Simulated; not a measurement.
# YbPd: stress in a strained cell

Aim: deform YbPd (z strained by -3 % at fixed volume) and compute stress, forces and field gradients with LAPW, PAW and all-electron datasets made for the crystal.

Method: DFT LDA, scalar-relativistic.

1 further run of the same task is left out (it didn't finish).

### 1 The starting structure

The structure is cubic, space group Pm-3m (No. 221). The conventional cell has a = 3.453 Å, b = 3.453 Å, c = 3.453 Å, α = 90.00°, β = 90.00°, γ = 90.00°. Yb (site symmetry m-3m) is surrounded by 8 Pd at 2.99 Å. Pd (site symmetry m-3m) is surrounded by 8 Yb at 2.99 Å.

Structure file:

```xyz
2
Lattice="3.4528 0.0000 0.0000 0.0000 3.4528 0.0000 0.0000 0.0000 3.4528" Properties=species:S:1:pos:R:3 pbc="T T T"
Yb    1.7264    1.7264    1.7264
Pd    0.0000    0.0000    0.0000
```

Atoms are numbered in the order of the input: Yb1, Pd2.

### 2 After the deformation

Space group Pm-3m before, P4/mmm after.

### 3 Full-potential LAPW

The input, input.yaml:

```yaml
crystal:
  lattice:
    - [3.5058278527, 0.0, 0.0]
    - [0.0, 3.5058278527, 0.0]
    - [0.0, 0.0, 3.3492548]
  atoms:
    - { symbol: Yb, position: [0.5, 0.5, 0.5] }
    - { symbol: Pd, position: [0.0, 0.0, 0.0] }
kpoints:
  mp_grid: { grid: [12, 12, 12] }
scf:
  occupations: { method: fermi_dirac, width: 0.03 }
hamiltonian:
  xc: lda
  pseudopotentials: { kind: all_electron, lapw: { basis_error: 0.0005 } }
output:
  forces: true
  stress: true
  eigenvalues: true
```

Started as:

```sh
dft run input.yaml --threads 1 --pin off --max-ram 3072MiB --backend cpu --events-out ev --progress --plain --runs-dir out
```

The program printed:

```text
LAPW: plane waves up to 8.540 Å⁻¹, error target 5.0e-4 eV per atom; small_component_spin mean_spin; Pd in spheres of 1.394 Å, 28 of its electrons in bands, Dirac shells []; Yb in spheres of 1.598 Å, 34 of its electrons in bands, Dirac shells []
Engine: dft
Pseudopotentials: kind: all_electron
Pseudopotential: Yb, LAPW, valence charge 34, Koelling and Harmon's equation, gaussian nucleus
Pseudopotential: Pd, LAPW, valence charge 28, Koelling and Harmon's equation, gaussian nucleus
Functional definition: SPW92
  exchange = slater_x
  correlation = pw_c
Crystal: 2 atoms, lattice volume = 41.165 Å³
Basis set: ecut = 277.8363772402519 eV, 445 PW (Γ), exchange–correlation at level 2
Bands: 38, of which v1, the nominal top of the filled ones, is band 31 counted from 1 (30 counted from 0)
Symmetry: 16 space group operations
Space group: P4/mmm (ITA 123), of the structure as read, at distance tolerance 3.5e-5 Å
k-points: 196 of 1728
Non-local potential: Yb, projectors of the file, none
Non-local potential: Pd, projectors of the file, none
Initial density: superposition of atomic densities (chi_scale 0.1, normalization cell)
Initial wavefunctions: plane waves of lowest kinetic energy (no species holds an atomic orbital)
Functional: x = slater, c = lda
iter 1 solved again at ethr=1.62e-3 eV; its pass at ethr=1.00e-1 eV (dr2=1.01e0 eV) is discarded
SCF iter   1: F=—  HF=-519492.793801 eV  |F-HF|=—  |Δ(HF+E_count)|=         —  Δρ=5.63e-2  dr2=1.01e0  ethr=1.62e-3  ⟨swp⟩=2.0  Hψ=46260  notcnv=0
preconditioner: auto → Kerker (q_TF=auto, 2.921 Å⁻¹)  [metal: Δε(μ)=0.001 eV  Ē_g=9.862 eV  σ=0.030 eV  W_gap=0.01  n_scr=18 (ndim 8)  ℏωp=32.7 eV  f_vac=0.000  D(μ)=26.83/eV (n_scr^D=890)]
SCF iter   2: F=—  HF=-519522.659789 eV  |F-HF|=—  |Δ(HF+E_count)|=    2.99e1  Δρ=4.14e-2  dr2=1.38e0  ethr=1.62e-3  ⟨swp⟩=3.0  Hψ=24222  notcnv=0  recentre
SCF iter   3: F=—  HF=-519492.347873 eV  |F-HF|=—  |Δ(HF+E_count)|=    3.03e1  Δρ=2.51e-2  dr2=5.18e-1  ethr=1.62e-3  ⟨swp⟩=3.0  Hψ=22320  notcnv=0
SCF iter   4: F=—  HF=-519489.732782 eV  |F-HF|=—  |Δ(HF+E_count)|=    2.62e0  Δρ=3.56e-2  dr2=1.15e0  ethr=8.36e-4  ⟨swp⟩=3.0  Hψ=22187  notcnv=0
SCF iter   5: F=—  HF=-519489.210748 eV  |F-HF|=—  |Δ(HF+E_count)|=   5.22e-1  Δρ=1.69e-2  dr2=2.55e-1  ethr=8.36e-4  ⟨swp⟩=2.0  Hψ=21360  notcnv=0
SCF iter   6: F=—  HF=-519489.093950 eV  |F-HF|=—  |Δ(HF+E_count)|=         —  Δρ=9.17e-3  dr2=7.58e-2  ethr=4.11e-4  ⟨swp⟩=2.0  Hψ=22227  notcnv=0
the basis was enlarged: its passes take 398.4 KiB over the memory plan, 1 of 1 planned eigensolver slots
iter 7 solved again at ethr=6.41e-6 eV; its pass at ethr=1.22e-4 eV (dr2=3.98e-3 eV) is discarded
SCF iter   7: F=—  HF=-519489.060010 eV  |F-HF|=—  |Δ(HF+E_count)|=   3.39e-2  Δρ=2.26e-3  dr2=3.98e-3  ethr=6.41e-6  ⟨swp⟩=2.0  Hψ=36965  notcnv=0
SCF iter   8: F=—  HF=-519489.059616 eV  |F-HF|=—  |Δ(HF+E_count)|=   3.94e-4  Δρ=1.40e-3  dr2=1.14e-3  ethr=6.41e-6  ⟨swp⟩=2.0  Hψ=22002  notcnv=0
SCF iter   9: F=—  HF=-519489.059956 eV  |F-HF|=—  |Δ(HF+E_count)|=   3.40e-4  Δρ=1.58e-3  dr2=1.81e-3  ethr=1.84e-6  ⟨swp⟩=2.0  Hψ=22007  notcnv=0
SCF iter  10: F=—  HF=-519489.059197 eV  |F-HF|=—  |Δ(HF+E_count)|=   7.59e-4  Δρ=1.25e-3  dr2=1.28e-3  ethr=1.84e-6  ⟨swp⟩=2.0  Hψ=21611  notcnv=0
SCF iter  11: F=—  HF=-519489.058963 eV  |F-HF|=—  |Δ(HF+E_count)|=   2.34e-4  Δρ=1.37e-3  dr2=1.71e-3  ethr=1.84e-6  ⟨swp⟩=2.0  Hψ=21039  notcnv=0
SCF iter  12: F=—  HF=-519489.058325 eV  |F-HF|=—  |Δ(HF+E_count)|=   6.38e-4  Δρ=6.19e-4  dr2=3.51e-4  ethr=1.84e-6  ⟨swp⟩=2.0  Hψ=20069  notcnv=0
SCF iter  13: F=—  HF=-519489.058167 eV  |F-HF|=—  |Δ(HF+E_count)|=   1.58e-4  Δρ=1.86e-4  dr2=3.20e-5  ethr=5.67e-7  ⟨swp⟩=2.0  Hψ=22005  notcnv=0
SCF iter  14: F=—  HF=-519489.058152 eV  |F-HF|=—  |Δ(HF+E_count)|=   1.43e-5  Δρ=1.79e-5  dr2=2.67e-7  ethr=5.16e-8  ⟨swp⟩=2.0  Hψ=22005  notcnv=0
SCF iter  15: F=-519489.058152 eV  HF=-519489.058152 eV  |F-HF|=1.28e-7  |Δ(HF+E_count)|=   6.47e-8  Δρ=6.35e-6  dr2=3.85e-8  ethr=4.31e-10  ⟨swp⟩=2.0  Hψ=22005  notcnv=0
SCF 1 converged in 15 iterations: F = -519489.058152 eV  dr2 = 3.85e-8
SCF converged after 15 iterations
Free energy (F): -519489.058152 eV
Harris-Foulkes:  -519489.058152 eV  (|F-HF|=1.28e-7)
Internal energy: -519489.040758 eV  (E = F + TS)
E sigma→0 (E₀):  -519489.049455 eV
Entropy (-TS):   -0.017395 eV (-8.697 meV/atom)
Fermi energy:    17.886941 eV
--- Per-component energies (eV) ---
  E_band       = -4634.259951
  E_kinetic    = 565761.574348
  E_xc         = -11559.852340
  E_electrostatic = -1073690.762765  (all electrons and nuclei)
  E_smearing   = -0.017395  (= −TS)
  E_closure    = -0.000000  (closes the sum)
  E_atoms      = -519480.265509  (free atoms, spherical and without spin; not in F)
  Σ components = -519489.058152   (vs F -519489.058152, Δ=0.00e0)
  Basis errors (estimates in eV, not in F): energy 7.9e-5 per atom: plane waves 5.8e-5 (3.0e-5 summed), levels above the bands 9.0e-128, relativity 3.6e-9, radial functions 2.1e-5, core shells 3.8e-7; eigenvalues (radial functions only) 6.0e-7; not estimated: angular momenta, meshes, grids; target (lapw.basis_error) 5.0e-4; muffin-tin radii Pd 1.394 Å, Yb 1.598 Å
--- Forces (eV/Å), atoms counted from 1 ---
  atom   1  Yb    -0.00000000     0.00000000     0.00000000
  atom   2  Pd     0.00000000     0.00000000     0.00000000
  max |Σ_I F_I| component: 2.66e-30 eV/Å
--- Stress (GPa, compression-positive) ---
       -6.203733      -0.000000      -0.000000
       -0.000000      -6.203733      -0.000000
       -0.000000      -0.000000      -3.871257
  P = ⅓ Tr σ = -5.4262 GPa (-54.262 kbar)
--- Band table (eV; the first three rows and the last of 196) ---
  k-point 0: bands = ["-306.8977", "-306.8915", "-306.8882", "-306.8811", "-306.8811", "-156.8935", "-156.8935", "-156.8917", "-156.8912", "-156.8881", "-66.2283", "-33.2302", "-32.0374", "-32.0374", "-32.0114", "-5.4207", "-5.4207", "-5.3773", "11.6483", "13.9528", "13.9941", "15.4074", "15.5819", "15.5819", "17.6390", "17.6390", "17.6615", "17.6684", "17.6684", "17.6790", "17.7093", "20.4828", "20.7819", "25.0930", "25.2828", "25.2828", "25.4070", "25.4070"]
  k-point 1: bands = ["-306.8977", "-306.8915", "-306.8882", "-306.8811", "-306.8811", "-156.8935", "-156.8935", "-156.8917", "-156.8912", "-156.8881", "-66.2283", "-33.2292", "-32.0372", "-32.0372", "-32.0124", "-5.4181", "-5.4181", "-5.4135", "11.7864", "13.9870", "14.0677", "15.4159", "15.5541", "15.5541", "17.6448", "17.6448", "17.6647", "17.6680", "17.6772", "17.6772", "17.7168", "20.5301", "20.7177", "24.1774", "24.1774", "25.0489", "26.0245", "26.5882"]
  k-point 2: bands = ["-306.8977", "-306.8915", "-306.8882", "-306.8811", "-306.8811", "-156.8935", "-156.8935", "-156.8917", "-156.8912", "-156.8881", "-66.2281", "-33.2265", "-32.0369", "-32.0369", "-32.0151", "-5.5109", "-5.4110", "-5.4110", "12.1868", "14.0833", "14.2705", "15.4389", "15.4808", "15.4808", "17.6404", "17.6605", "17.6605", "17.6747", "17.7006", "17.7006", "17.7380", "20.5369", "20.5552", "23.1346", "23.1346", "24.9287", "25.1594", "27.8718"]
  k-point 195: bands = ["-306.8977", "-306.8915", "-306.8882", "-306.8811", "-306.8811", "-156.8935", "-156.8935", "-156.8917", "-156.8912", "-156.8881", "-66.2263", "-33.1841", "-32.0472", "-32.0472", "-32.0322", "-5.8032", "-5.6645", "-5.6645", "14.8198", "14.8198", "14.8996", "16.1666", "16.3024", "17.5126", "17.5252", "17.5252", "17.6398", "17.6677", "17.6677", "17.7214", "17.7321", "17.7321", "17.7495", "22.5716", "26.3890", "26.5239", "26.5330", "26.5514"]
```

Wall time 2.1 min (1 thread, shared host).

Read from it: pressure -5.43 GPa; no gap.

### 4 PAW on the default files

input.yaml, as its differences from that of step 3:

```diff
@@ -14,3 +14,3 @@
   xc: lda
-  pseudopotentials: { kind: all_electron, lapw: { basis_error: 0.0005 } }
+  pseudopotentials: { kind: paw }
 output:
@@ -19 +19,6 @@
   eigenvalues: true
+  efg: { contact_densities: true }
+  write_density: true
+  write_potential: true
+  elf: true
+  volumetric_format: npy
```

Started as:

```sh
dft run input.yaml --threads 1 --pin off --max-ram 3072MiB --backend cpu --events-out ev --progress --plain --runs-dir out
```

The program printed:

```text
Pd, Yb: output.efg is read without spin–orbit coupling, which moves field gradients at and beside such atoms by some per cent and up to a factor of two; PAW files take it under magnetization.noncollinear and magnetization.spin_orbit
[... 1 set-up line as earlier in the session ...]
Pseudopotentials: kind: paw
Pseudopotential: Yb, paw, valence charge 24, recommended cutoff 420 eV (normal)
Pseudopotential: Pd, paw, valence charge 18, recommended cutoff 420 eV (normal)
[... 3 set-up lines as earlier in the session ...]
Crystal: 2 atoms, lattice volume = 41.165 Å³
Basis set: ecut = 420 eV, 783 PW (Γ)
Bands: 26, of which v1, the nominal top of the filled ones, is band 21 counted from 1 (20 counted from 0)
[... 2 set-up lines as earlier in the session ...]
k-points: 196 of 1728
Non-local potential: Yb, projectors of the file, l = 0: 3, l = 1: 2, l = 2: 2, l = 3: 3
Non-local potential: Pd, projectors of the file, l = 0: 2, l = 1: 2, l = 2: 2, l = 3: 1
PAW form: soft (Blöchl's): semilocal exchange-correlation on the pseudo side does not see the compensation charge
PAW frozen core: Yb, regenerated for the run's functional, and the local potential with it (the file was generated under x = pbe(κ = 0.804, μ = 0.2195149727645171), c = pbe(β = 0.06672455060314922))
PAW frozen core: Pd, regenerated for the run's functional, and the local potential with it (the file was generated under x = pbe(κ = 0.804, μ = 0.2195149727645171), c = pbe(β = 0.06672455060314922))
PAW one-centre angular grid: Yb, 590 points (default); XC on 64 Gauss nodes
PAW one-centre angular grid: Pd, 590 points (default); XC on 64 Gauss nodes
Initial density: superposition of atomic densities (neutral atoms: chi_scale 0, normalization atom), corrected by the library's trained network
Initial wavefunctions: pseudopotential atomic-orbital guess
[... 1 set-up line as earlier in the session ...]
SCF iter   1: F=—  HF=-20406.852235 eV  |F-HF|=—  |Δ(HF+E_count)|=         —  Δρ=4.28e-2  dr2=8.64e-1  ethr=1.77e-3  ⟨swp⟩=5.9  Hψ=23074  notcnv=0
preconditioner: auto → Kerker (q_TF=auto, 2.737 Å⁻¹)  [metal: Δε(μ)=0.021 eV  Ē_g=9.304 eV  σ=0.030 eV  W_gap=0.17  n_scr=18 (ndim 8)  ℏωp=32.7 eV  f_vac=0.000  D(μ)=1.07/eV (n_scr^D=6)]
SCF iter   2: F=—  HF=-20406.786142 eV  |F-HF|=—  |Δ(HF+E_count)|=   6.61e-2  Δρ=6.12e-3  dr2=2.31e-2  ethr=1.77e-3  ⟨swp⟩=2.1  Hψ=8185  notcnv=0  defer=68
SCF iter   3: F=—  HF=-20406.776199 eV  |F-HF|=—  |Δ(HF+E_count)|=   9.94e-3  Δρ=3.61e-3  dr2=9.47e-3  ethr=5.49e-5  ⟨swp⟩=2.5  Hψ=9760  notcnv=0  defer=114
SCF iter   4: F=—  HF=-20406.774819 eV  |F-HF|=—  |Δ(HF+E_count)|=   1.38e-3  Δρ=1.61e-3  dr2=7.48e-4  ethr=2.26e-5  ⟨swp⟩=2.1  Hψ=7035  notcnv=0  defer=114
SCF iter   5: F=—  HF=-20406.775353 eV  |F-HF|=—  |Δ(HF+E_count)|=   5.34e-4  Δρ=1.31e-3  dr2=2.21e-4  ethr=1.78e-6  ⟨swp⟩=2.0  Hψ=9121  notcnv=0  defer=114
SCF iter   6: F=—  HF=-20406.775063 eV  |F-HF|=—  |Δ(HF+E_count)|=   2.90e-4  Δρ=4.58e-4  dr2=2.81e-5  ethr=5.26e-7  ⟨swp⟩=2.0  Hψ=8879  notcnv=0  defer=114
SCF iter   7: F=—  HF=-20406.775039 eV  |F-HF|=—  |Δ(HF+E_count)|=   2.42e-5  Δρ=9.14e-5  dr2=3.40e-6  ethr=6.68e-8  ⟨swp⟩=2.3  Hψ=9106  notcnv=0  defer=114
SCF iter   8: F=—  HF=-20406.775041 eV  |F-HF|=—  |Δ(HF+E_count)|=   2.15e-6  Δρ=2.51e-5  dr2=2.97e-7  ethr=8.10e-9  ⟨swp⟩=2.0  Hψ=8999  notcnv=0  defer=114
SCF iter   9: F=—  HF=-20406.775041 eV  |F-HF|=—  |Δ(HF+E_count)|=   1.68e-7  Δρ=2.00e-5  dr2=1.68e-7  ethr=2.38e-10  ⟨swp⟩=14.7  Hψ=53258  notcnv=0
SCF iter  10: F=—  HF=-20406.775040 eV  |F-HF|=—  |Δ(HF+E_count)|=   8.22e-8  Δρ=8.32e-6  dr2=2.70e-8  ethr=2.38e-10  ⟨swp⟩=8.7  Hψ=35376  notcnv=0
SCF iter  11: F=-20406.775040 eV  HF=-20406.775040 eV  |F-HF|=3.63e-9  |Δ(HF+E_count)|=   2.61e-8  Δρ=9.78e-7  dr2=4.20e-10  ethr=6.44e-11  ⟨swp⟩=8.9  Hψ=36151  notcnv=0
SCF 1 converged in 11 iterations: F = -20406.775040 eV  dr2 = 4.20e-10
SCF converged after 11 iterations
Free energy (F): -20406.775040 eV
Harris-Foulkes:  -20406.775040 eV  (|F-HF|=3.63e-9)
Internal energy: -20406.757576 eV  (E = F + TS)
E sigma→0 (E₀):  -20406.766308 eV
Entropy (-TS):   -0.017464 eV (-8.732 meV/atom)
Fermi energy:    16.235009 eV
--- Per-component energies (eV) ---
  E_band       = -66.053552
  E_kinetic    = 876.853993
  E_local      = -7355.274900  (includes V_loc(G=0)·N_el)
  E_nonlocal   = 772.465785
  E_hartree    = 3136.455632
  E_xc         = -332.649508
  E_vxc        = -418.286187  (∫ρ·V_xc dr)
  E_paw        = -10738.495561  (= ΣΔE_a)
  E_vpaw       = -214.722535  (= ΣTr[D̂ρ^β])
  E_aug_tail   = 0.000192  (compensation charges beyond the density's cutoff)
  E_ewald      = -6768.977709
  E_core_change = 2.864499  (= ΣΔE_core)
  E_smearing   = -0.017464  (= −TS)
  E_closure    = -0.000000  (closes the sum)
  Σ components = -20406.775040   (vs F -20406.775040, Δ=0.00e0)
--- Forces (eV/Å), atoms counted from 1 ---
  atom   1  Yb     0.00000000    -0.00000000    -0.00000000
  atom   2  Pd     0.00000000     0.00000000     0.00000000
  max |Σ_I F_I| component: 7.57e-29 eV/Å
--- Stress (GPa, compression-positive) ---
       -6.209587      -0.000000      -0.000000
       -0.000000      -6.209587      -0.000000
       -0.000000      -0.000000      -3.865928
  P = ⅓ Tr σ = -5.4284 GPa (-54.284 kbar)
--- PAW observables at the nuclei: V_zz in 10²¹ V/m², potentials from the cell's mean, atoms counted from 1 ---
  atom   1  Yb V_zz =    +4.435793   η = 0.0000   by run symmetry: allowed
            electrostatic potential = -13565.645867 V   contact ρ = 6404811.090022 e/Å³
  atom   2  Pd V_zz =    -1.864814   η = 0.0000   by run symmetry: allowed
            electrostatic potential = -7252.044805 V   contact ρ = 862133.723398 e/Å³
--- Band table (eV; the first three rows and the last of 196) ---
  k-point 0: bands = ["-67.9132", "-34.8908", "-33.7094", "-33.7094", "-33.6826", "-7.0768", "-7.0768", "-7.0342", "9.9964", "12.3035", "12.3452", "13.7558", "13.9305", "13.9305", "15.9874", "15.9874", "16.0099", "16.0168", "16.0168", "16.0272", "16.0579", "18.8264", "19.1260", "23.4364", "23.6258", "23.6258"]
  k-point 1: bands = ["-67.9131", "-34.8898", "-33.7092", "-33.7092", "-33.6836", "-7.0741", "-7.0741", "-7.0703", "10.1346", "12.3377", "12.4188", "13.7643", "13.9028", "13.9028", "15.9931", "15.9931", "16.0131", "16.0162", "16.0256", "16.0256", "16.0654", "18.8738", "19.0619", "22.5228", "22.5228", "23.3924"]
  k-point 2: bands = ["-67.9129", "-34.8871", "-33.7089", "-33.7089", "-33.6863", "-7.1677", "-7.0670", "-7.0670", "10.5352", "12.4340", "12.6212", "13.7875", "13.8297", "13.8297", "15.9887", "16.0089", "16.0089", "16.0230", "16.0490", "16.0490", "16.0865", "18.8812", "18.8993", "21.4797", "21.4797", "23.2723"]
  k-point 195: bands = ["-67.9112", "-34.8447", "-33.7191", "-33.7191", "-33.7033", "-7.4597", "-7.3202", "-7.3202", "13.1700", "13.1700", "13.2492", "14.5143", "14.6504", "15.8614", "15.8710", "15.8710", "15.9882", "16.0160", "16.0160", "16.0697", "16.0805", "16.0805", "16.0957", "20.9105", "24.7321", "24.8702"]
```

It took 22 s on 1 thread, shared host.

This run gives: pressure -5.43 GPa; no gap; Vzz Yb1 4.44 (η = 0.00), Pd2 -1.86 (η = 0.00) (10²¹ V/m²).

Density in a lattice plane of the grid's cell (edges 3.51 and 3.35 Å, at 0.000 of the third edge), which holds Pd.

Ten even steps from '0' (0.08 e/Å³) to '9' (14.02 e/Å³):
```
998631000000000000013689
876421000000000000012467
554310000000000000001345
322100000000000000000122
110000000000000000000001
000000000000000000000000
000000000000000000000000
000000000000000000000000
000000000000000000000000
000000000000000000000000
000000000000000000000000
000000000000000000000000
000000000000000000000000
000000000000000000000000
110000000000000000000001
322100000000000000000122
554310000000000000001345
876421000000000000012467
998631000000000000013689
998642000000000000024689
```
Columns run along the first of these edges and rows up along the second, over one cell in 24 and 20 even steps from the bottom left corner. Atoms in the plane (fractional): Pd at (0.00, 0.00).

ELF in the same plane.

Ten even steps from '0' (0.09) to '9' (0.53):
```
567998643334443334689976
789998543344444334589998
999986543444444434568999
998865444444444444456889
776554444443334444445567
444333444332223344433344
333334443321112334443333
333444433210001233444433
344444432100000123444444
444444432100000123444444
344444432100000123444444
333444433210001233444433
333334443321112334443333
444333444332223344433344
776554444443334444445567
998865444444444444456889
999986543444444434568999
789998543344444334589998
567998643334443334689976
346898643334443334689864
```
Columns run along the first of these edges and rows up along the second, over one cell in 24 and 20 even steps from the bottom left corner. Atoms in the plane (fractional): Pd at (0.00, 0.00).

Both are smooth fields of the valence electrons: close to the nuclei they are not physical.

(Continued in part 2 of 2.)
